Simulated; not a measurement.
# TaC+ (singlet): one geometry, many settings

Aim: run TaC+ (singlet) at one geometry under a spread of methods and options, and see what each costs and gives.

The runs use an electronic-structure code, Gaussian basis; the settings change from run to run.

24 further runs of the same task are left out: 11 for a known fault of the program, 4 that didn't finish, 9 set aside as unsound or not needed.

## (1) The system

The geometry is a PBE0/def2-TZVP stationary point (not a proven minimum) of the parent state, kept for this charge and spin. No spin-orbit coupling is included. Elements past krypton take def2 core potentials.

2 atoms, charge 1, spin multiplicity 1.

Atoms are counted from 1 here; the program's logs count them from 0.

Bond lengths: Ta1–C2 1.746 Å.

## (2) CCSDT on UHF/def2-SVP

Contents of in.yaml:

```yaml
crystal:
  periodic: [false, false, false]
  atoms:
    - {symbol: Ta, position_ang: [0.000000, 0.000000, 0.000000]}
    - {symbol: C, position_ang: [0.000000, 0.000000, 1.745600]}
basis:
  gaussian: {orbitals: def2-SVP}
total_charge: 1
magnetization: {spin_polarized: true, initial_magnetization: 0}
correlation: {method: ccsdt, electrons: outside_noble_gas}
scf: {omitted_lower_state_checks: [cluster_reference]}
```

Launch:

```
$ dft run in.yaml --threads 1 --pin off --events-out ev --progress --plain --max-ram 2393MiB
```

The program printed:

```text
Functional definition: HF
  name "HF"
  cite "Fock, Z. Phys. 61, 126 (1930) doi:10.1007/BF01340294"
  parent pbe
  exchange = exact_x
  correlation = 0
these checks for a lower state are left out or cut short: cluster_reference
834 factors; integrals over basis functions are off by at most 1.5e-7 eV
mean field evaluation 1: about -2523.5526 eV, gradient 6.9e1 eV
mean field evaluation 2: about -2523.5595 eV, gradient 6.9e1 eV
mean field evaluation 4: about -2547.4115 eV, gradient 1.7e1 eV
mean field evaluation 8: about -2549.2184 eV, gradient 4.1e-1 eV
mean field evaluation 16: about -2549.2625 eV, gradient 1.2e-3 eV
mean field evaluation 32: about -2549.3605 eV, gradient 7.5e-1 eV
mean field evaluation 64: about -2549.7258 eV, gradient 2.1e0 eV
mean field evaluation 96: about -2549.8802 eV, gradient 9.6e-1 eV
mean field evaluation 128: about -2550.7917 eV, gradient 5.5e-1 eV
mean field evaluation 160: about -2550.9081 eV, gradient 2.0e-1 eV
mean field evaluation 192: about -2544.7913 eV, gradient 1.1e0 eV
mean field evaluation 224: about -2550.8969 eV, gradient 2.3e-2 eV
mean field evaluation 256: about -2550.9085 eV, gradient 4.6e-2 eV
mean field evaluation 288: about -2550.8252 eV, gradient 2.8e-1 eV
mean field evaluation 320: about -2549.8550 eV, gradient 2.5e-1 eV
mean field evaluation 352: about -2550.6456 eV, gradient 2.2e0 eV
mean field evaluation 384: about -2544.8264 eV, gradient 2.4e1 eV
mean field evaluation 416: about -2549.8579 eV, gradient 7.0e-2 eV
mean field evaluation 448: about -2549.8939 eV, gradient 2.3e-1 eV
mean field evaluation 480: about -2550.9092 eV, gradient 6.8e-2 eV
mean field evaluation 512: about -2550.9541 eV, gradient 1.4e0 eV
mean field evaluation 544: about -2550.9088 eV, gradient 2.4e-2 eV
mean field evaluation 576: about -2547.8047 eV, gradient 2.9e0 eV
mean field evaluation 608: about -2549.1418 eV, gradient 2.1e0 eV
mean field -2550.96751128 eV, -93.7463269315 hartree, gradient 1.8e-6 eV, S^2 2.062861; 38 other end points of the search recorded, 0 dependent functions left out
5 core orbitals not correlated: weight in the atoms' cores, before any rotation towards them, 0.986 or more for the frozen orbitals, at most 0.009 for the correlated occupied ones
reference -2550.96751128 eV, -93.7463269315 hartree; 4, 4 occupied and 37, 37 virtual orbitals, 834 factors
second order -3.92543111 eV of doubles, -0.00000000 eV of singles
cycle   1  -4.11035742 eV  change   -1.8e-1 eV  update   1.4e-1
cycle   2  -4.59382358 eV  change   -4.8e-1 eV  update   8.3e-2
cycle   3  -5.29776996 eV  change   -7.0e-1 eV  update   7.7e-2
cycle   4  -5.43001928 eV  change   -1.3e-1 eV  update   5.0e-2
cycle   5  -5.53130022 eV  change   -1.0e-1 eV  update   3.8e-2
cycle   6  -5.70423989 eV  change   -1.7e-1 eV  update   2.7e-2
cycle   7  -5.75057243 eV  change   -4.6e-2 eV  update   2.0e-2
cycle   8  -5.76776647 eV  change   -1.7e-2 eV  update   1.3e-2
cycle   9  -5.82149314 eV  change   -5.4e-2 eV  update   8.5e-3
cycle  10  -5.81622827 eV  change    5.3e-3 eV  update   6.6e-3
cycle  11  -5.81374868 eV  change    2.5e-3 eV  update   5.4e-3
cycle  12  -5.81642348 eV  change   -2.7e-3 eV  update   4.5e-3
cycle  13  -5.82217984 eV  change   -5.8e-3 eV  update   4.0e-3
cycle  14  -5.82857817 eV  change   -6.4e-3 eV  update   3.6e-3
cycle  15  -5.83562167 eV  change   -7.0e-3 eV  update   3.2e-3
cycle  16  -5.83820961 eV  change   -2.6e-3 eV  update   2.8e-3
cycle  17  -5.84133901 eV  change   -3.1e-3 eV  update   2.2e-3
cycle  18  -5.84186708 eV  change   -5.3e-4 eV  update   1.7e-3
cycle  19  -5.84718760 eV  change   -5.3e-3 eV  update   1.3e-3
cycle  20  -5.85033533 eV  change   -3.1e-3 eV  update   8.8e-4
cycle  21  -5.85201442 eV  change   -1.7e-3 eV  update   6.6e-4
cycle  22  -5.85135812 eV  change    6.6e-4 eV  update   4.9e-4
cycle  23  -5.85040587 eV  change    9.5e-4 eV  update   3.9e-4
cycle  24  -5.84915975 eV  change    1.2e-3 eV  update   2.7e-4
cycle  25  -5.84888643 eV  change    2.7e-4 eV  update   1.8e-4
cycle  26  -5.84899198 eV  change   -1.1e-4 eV  update   1.3e-4
cycle  27  -5.84928153 eV  change   -2.9e-4 eV  update   1.1e-4
cycle  28  -5.84949333 eV  change   -2.1e-4 eV  update   8.2e-5
cycle  29  -5.84960069 eV  change   -1.1e-4 eV  update   5.8e-5
cycle  30  -5.84965298 eV  change   -5.2e-5 eV  update   4.3e-5
cycle  31  -5.84965180 eV  change    1.2e-6 eV  update   3.1e-5
cycle  32  -5.84970161 eV  change   -5.0e-5 eV  update   2.3e-5
cycle  33  -5.84970839 eV  change   -6.8e-6 eV  update   1.4e-5
cycle  34  -5.84972655 eV  change   -1.8e-5 eV  update   1.1e-5
cycle  35  -5.84972761 eV  change   -1.1e-6 eV  update   8.6e-6
cycle  36  -5.84971658 eV  change    1.1e-5 eV  update   6.9e-6
cycle  37  -5.84970536 eV  change    1.1e-5 eV  update   5.1e-6
cycle  38  -5.84970091 eV  change    4.4e-6 eV  update   3.6e-6
cycle  39  -5.84970162 eV  change   -7.1e-7 eV  update   2.6e-6
cycle  40  -5.84970495 eV  change   -3.3e-6 eV  update   1.8e-6
cycle  41  -5.84970748 eV  change   -2.5e-6 eV  update   1.4e-6
cycle  42  -5.84970761 eV  change   -1.2e-7 eV  update   1.0e-6
cycle  43  -5.84970839 eV  change   -7.8e-7 eV  update   8.2e-7
cycle  44  -5.84970784 eV  change    5.5e-7 eV  update   6.0e-7
WARN: the results are in doubt because among natural orbitals full CI differs from the method by -0.132 eV
Total energy: -2556.81721911 eV, -93.9612997294 hartree
In doubt: among natural orbitals full CI differs from the method by -0.132 eV
Checks for a lower state left out: cluster_reference
```

Run time: 22 s. Hardware: 1 thread of Arm Neoverse V1, shared host.

From the report: ⟨S²⟩ of the determinant 2.063 (pure singlet: 0.00); correlation -5.8497 eV; T1 0.210; largest double amplitude 0.11. The determinant is far from a pure spin state, so its energy mixes those of several spin states (harmless only where they are near-degenerate, as at dissociation). Mind the lines of doubt at the end of the log.

## (3) MP2 on UHF/def2-SVP

Contents of in.yaml:

```yaml
crystal:
  periodic: [false, false, false]
  atoms:
    - {symbol: Ta, position_ang: [0.000000, 0.000000, 0.000000]}
    - {symbol: C, position_ang: [0.000000, 0.000000, 1.745600]}
basis:
  gaussian: {orbitals: def2-SVP, point_charges: [{charge: 1.00, position_ang: [4.570, -0.368, 0.290]}]}
total_charge: 1
magnetization: {spin_polarized: true, initial_magnetization: 0}
correlation: {method: mp2, electrons: outside_noble_gas}
accuracy: high
```

The command is unchanged.

The program printed:

```text
Functional definition: HF
  name "HF"
  cite "Fock, Z. Phys. 61, 126 (1930) doi:10.1007/BF01340294"
  parent pbe
  exchange = exact_x
  correlation = 0
917 factors; integrals over basis functions are off by at most 3.2e-9 eV
mean field evaluation 1: about -2520.6797 eV, gradient 6.8e1 eV
mean field evaluation 2: about -2520.8042 eV, gradient 6.8e1 eV
mean field evaluation 4: about -2544.2574 eV, gradient 1.6e1 eV
mean field evaluation 8: about -2546.0145 eV, gradient 6.0e-1 eV
mean field evaluation 16: about -2546.1458 eV, gradient 6.4e-2 eV
mean field evaluation 32: about -2547.2645 eV, gradient 2.4e0 eV
mean field evaluation 64: about -2548.0177 eV, gradient 6.4e-2 eV
mean field evaluation 96: about -2546.8085 eV, gradient 3.0e-1 eV
mean field evaluation 128: about -2547.7660 eV, gradient 1.1e-1 eV
mean field evaluation 160: about -2546.9690 eV, gradient 9.8e-4 eV
mean field evaluation 192: about -2546.8855 eV, gradient 6.5e0 eV
mean field evaluation 224: about -2547.9972 eV, gradient 4.1e-1 eV
mean field evaluation 256: about -2547.8501 eV, gradient 5.4e-2 eV
mean field evaluation 288: about -2547.8620 eV, gradient 2.2e-2 eV
mean field evaluation 320: about -2547.9352 eV, gradient 1.4e0 eV
mean field evaluation 352: about -2547.9980 eV, gradient 2.1e-2 eV
mean field evaluation 384: about -2547.9980 eV, gradient 1.9e-2 eV
mean field evaluation 416: about -2545.0932 eV, gradient 2.4e0 eV
mean field evaluation 448: about -2547.8200 eV, gradient 2.2e-1 eV
mean field evaluation 480: about -2520.6798 eV, gradient 6.8e1 eV
mean field evaluation 512: about -2546.1459 eV, gradient 3.7e-4 eV
mean field -2548.01835240 eV, -93.6379473419 hartree, gradient 3.3e-8 eV, S^2 1.937683; 25 other end points of the search recorded, 0 dependent functions left out
5 core orbitals not correlated: weight in the atoms' cores, before any rotation towards them, 0.986 or more for the frozen orbitals, at most 0.008 for the correlated occupied ones
reference -2548.01835240 eV, -93.6379473419 hartree; 4, 4 occupied and 37, 37 virtual orbitals, 917 factors
second order -4.07632398 eV of doubles, -0.00000000 eV of singles
Total energy: -2552.09467639 eV, -93.7877494853 hartree
```

It took 4.9 s on 1 thread of Arm Neoverse V1, shared host.

From the report: ⟨S²⟩ of the determinant 1.938 (pure singlet: 0.00). The determinant is far from a pure spin state, so its energy mixes those of several spin states (harmless only where they are near-degenerate, as at dissociation).

## (4) CCSD on RHF/def2-SVP

Contents of in.yaml:

```yaml
crystal:
  periodic: [false, false, false]
  atoms:
    - {symbol: Ta, position_ang: [0.000000, 0.000000, 0.000000]}
    - {symbol: C, position_ang: [0.000000, 0.000000, 1.745600]}
basis:
  gaussian: {orbitals: def2-SVP}
total_charge: 1
magnetization: {spin_polarized: false}
correlation: {method: ccsd, electrons: valence}
scf: {lower_state_search: full}
```

Same command.

The program printed:

```text
Functional definition: HF
  name "HF"
  cite "Fock, Z. Phys. 61, 126 (1930) doi:10.1007/BF01340294"
  parent pbe
  exchange = exact_x
  correlation = 0
461 factors; integrals over basis functions are off by at most 1.1e-3 eV
mean field evaluation 1: about -2523.5543 eV, gradient 9.7e1 eV
mean field evaluation 2: about -2523.5604 eV, gradient 9.7e1 eV
mean field evaluation 4: about -2547.4168 eV, gradient 2.4e1 eV
mean field evaluation 8: about -2549.2221 eV, gradient 5.8e-1 eV
mean field evaluation 16: about -2549.2625 eV, gradient 3.9e-5 eV
mean field evaluation 32: about -2521.6088 eV, gradient 5.3e1 eV
mean field evaluation 64: about -2546.8418 eV, gradient 1.3e-1 eV
mean field evaluation 96: about -2549.2134 eV, gradient 1.6e0 eV
mean field evaluation 128: about -2546.4805 eV, gradient 3.5e0 eV
mean field evaluation 160: about -2545.5160 eV, gradient 9.7e0 eV
mean field evaluation 192: about -2546.5556 eV, gradient 1.4e0 eV
mean field evaluation 224: about -2546.6231 eV, gradient 3.5e-1 eV
mean field evaluation 256: about -2530.4481 eV, gradient 7.5e-1 eV
mean field evaluation 288: about -2547.6371 eV, gradient 4.0e0 eV
mean field evaluation 320: about -2546.3797 eV, gradient 9.1e-1 eV
mean field evaluation 352: about -2546.3348 eV, gradient 1.4e0 eV
mean field evaluation 384: about -2546.3335 eV, gradient 3.9e-1 eV
mean field evaluation 416: about -2546.6335 eV, gradient 2.6e-3 eV
mean field evaluation 448: about -2546.8392 eV, gradient 2.8e-3 eV
mean field evaluation 480: about -2546.2601 eV, gradient 7.1e-1 eV
mean field evaluation 512: about -2546.3483 eV, gradient 2.5e-1 eV
mean field evaluation 544: about -2546.3625 eV, gradient 3.4e-1 eV
mean field evaluation 576: about -2546.1026 eV, gradient 1.5e-3 eV
mean field evaluation 608: about -2546.4175 eV, gradient 1.6e0 eV
mean field evaluation 640: about -2546.3432 eV, gradient 3.4e-1 eV
mean field evaluation 672: about -2546.1013 eV, gradient 1.9e-1 eV
mean field evaluation 704: about -2546.6253 eV, gradient 3.3e-1 eV
mean field evaluation 736: about -2539.4211 eV, gradient 3.5e-3 eV
mean field -2549.26247656 eV, -93.6836680616 hartree, gradient 1.2e-6 eV, S^2 0.000000; 13 other end points of the search recorded, 0 dependent functions left out; unrestricted orbitals would lower it
mean field evaluation 768: about -2550.9675 eV, gradient 3.9e-3 eV
determinant -2549.26247656 eV, -93.6836680616 hartree, with singles and doubles -2559.33324761 eV, -94.0537620714 hartree
determinant -2546.83917555 eV, -93.5946133920 hartree, with singles and doubles -2555.93558320 eV, -93.9289002073 hartree
determinant -2546.63353757 eV, -93.5870563355 hartree, with singles and doubles -2555.95354874 eV, -93.9295604287 hartree
determinant -2546.10257720 eV, -93.5675439017 hartree, with singles and doubles -2554.85474697 eV, -93.8891802084 hartree
determinant -2539.42106653 eV, -93.3220029136 hartree, with singles and doubles -2547.43447126 eV, -93.6164901059 hartree
unrestricted determinant -2550.96746650 eV, -93.7463252859 hartree, S^2 2.0628
1 core orbitals not correlated: weight in the atoms' cores, before any rotation towards them, 1.000 or more for the frozen orbitals, at most 0.000 for the correlated occupied ones
reference -2549.26247656 eV, -93.6836680616 hartree; 8, 8 occupied and 37, 37 virtual orbitals, 461 factors
second order -10.99808510 eV of doubles, -0.00000000 eV of singles
cycle   1  -10.05538525 eV  change    1.5e-2 eV  update   1.5e-2
cycle   2  -10.08051582 eV  change   -2.5e-2 eV  update   1.3e-2
cycle   3  -10.06824193 eV  change    1.2e-2 eV  update   1.1e-2
cycle   4  -10.07692596 eV  change   -8.7e-3 eV  update   4.4e-3
cycle   5  -10.08709624 eV  change   -1.0e-2 eV  update   2.5e-3
cycle   6  -10.08680682 eV  change    2.9e-4 eV  update   7.2e-4
cycle   7  -10.08898868 eV  change   -2.2e-3 eV  update   4.0e-4
cycle   8  -10.08876504 eV  change    2.2e-4 eV  update   1.7e-4
cycle   9  -10.08869236 eV  change    7.3e-5 eV  update   7.4e-5
cycle  10  -10.08884406 eV  change   -1.5e-4 eV  update   3.1e-5
cycle  11  -10.08881383 eV  change    3.0e-5 eV  update   1.2e-5
cycle  12  -10.08882773 eV  change   -1.4e-5 eV  update   4.6e-6
WARN: the results are in doubt because among natural orbitals full CI differs from the method by -0.251 eV
Total energy: -2559.35130430 eV, -94.0544256422 hartree
In doubt: among natural orbitals full CI differs from the method by -0.251 eV
```

Run time: 4.2 s. Hardware: 1 thread of Arm Neoverse V1, shared host.

From the report: correlation -10.0888 eV; T1 0.061; largest double amplitude 0.15. The program marks this result as in doubt; its last lines say why.

## (5) MP2 on UHF/def2-SVP

in.yaml: that of step 4 with these lines changed.

```diff
@@ -8,4 +8,3 @@
 total_charge: 1
-magnetization: {spin_polarized: false}
-correlation: {method: ccsd, electrons: valence}
-scf: {lower_state_search: full}
+magnetization: {spin_polarized: true, initial_magnetization: 0}
+correlation: {method: mp2, electrons: outside_noble_gas}
```

The command is unchanged.

The program printed:

```text
Functional definition: HF
  name "HF"
  cite "Fock, Z. Phys. 61, 126 (1930) doi:10.1007/BF01340294"
  parent pbe
  exchange = exact_x
  correlation = 0
461 factors; integrals over basis functions are off by at most 1.1e-3 eV
mean field evaluation 1: about -2523.5543 eV, gradient 6.9e1 eV
mean field evaluation 2: about -2523.5604 eV, gradient 6.9e1 eV
mean field evaluation 4: about -2547.4168 eV, gradient 1.7e1 eV
mean field evaluation 8: about -2549.2221 eV, gradient 4.1e-1 eV
mean field evaluation 16: about -2549.2625 eV, gradient 2.5e-3 eV
mean field evaluation 32: about -2549.4659 eV, gradient 1.4e0 eV
mean field evaluation 64: about -2550.9665 eV, gradient 9.9e-2 eV
mean field evaluation 96: about -2549.7505 eV, gradient 1.8e-6 eV
mean field evaluation 128: about -2550.7997 eV, gradient 4.2e-1 eV
mean field evaluation 160: about -2550.9085 eV, gradient 1.5e-1 eV
mean field evaluation 192: about -2545.9346 eV, gradient 2.5e-1 eV
mean field evaluation 224: about -2550.8969 eV, gradient 3.0e-4 eV
mean field evaluation 256: about -2550.9142 eV, gradient 1.3e-1 eV
mean field evaluation 288: about -2550.9089 eV, gradient 3.2e-4 eV
mean field evaluation 320: about -2550.7870 eV, gradient 3.7e-3 eV
mean field evaluation 352: about -2549.8581 eV, gradient 5.9e-1 eV
mean field evaluation 384: about -2550.9486 eV, gradient 1.3e0 eV
mean field evaluation 416: about -2550.6065 eV, gradient 2.2e0 eV
mean field evaluation 448: about -2547.9898 eV, gradient 2.5e0 eV
mean field evaluation 480: about -2550.7850 eV, gradient 2.7e-1 eV
mean field evaluation 512: about -2549.2625 eV, gradient 2.5e-2 eV
mean field -2550.96746650 eV, -93.7463252860 hartree, gradient 7.7e-7 eV, S^2 2.062870; 32 other end points of the search recorded, 0 dependent functions left out
5 core orbitals not correlated: weight in the atoms' cores, before any rotation towards them, 0.986 or more for the frozen orbitals, at most 0.009 for the correlated occupied ones
reference -2550.96746650 eV, -93.7463252860 hartree; 4, 4 occupied and 37, 37 virtual orbitals, 461 factors
second order -3.92541207 eV of doubles, -0.00000000 eV of singles
Total energy: -2554.89287857 eV, -93.8905815190 hartree
```

It took 4.2 s on 1 thread of Arm Neoverse V1, shared host.

From the report: ⟨S²⟩ of the determinant 2.063 (pure singlet: 0.00). The determinant is far from a pure spin state, so its energy mixes those of several spin states (harmless only where they are near-degenerate, as at dissociation).

(Part 1 of 2 ends here.)
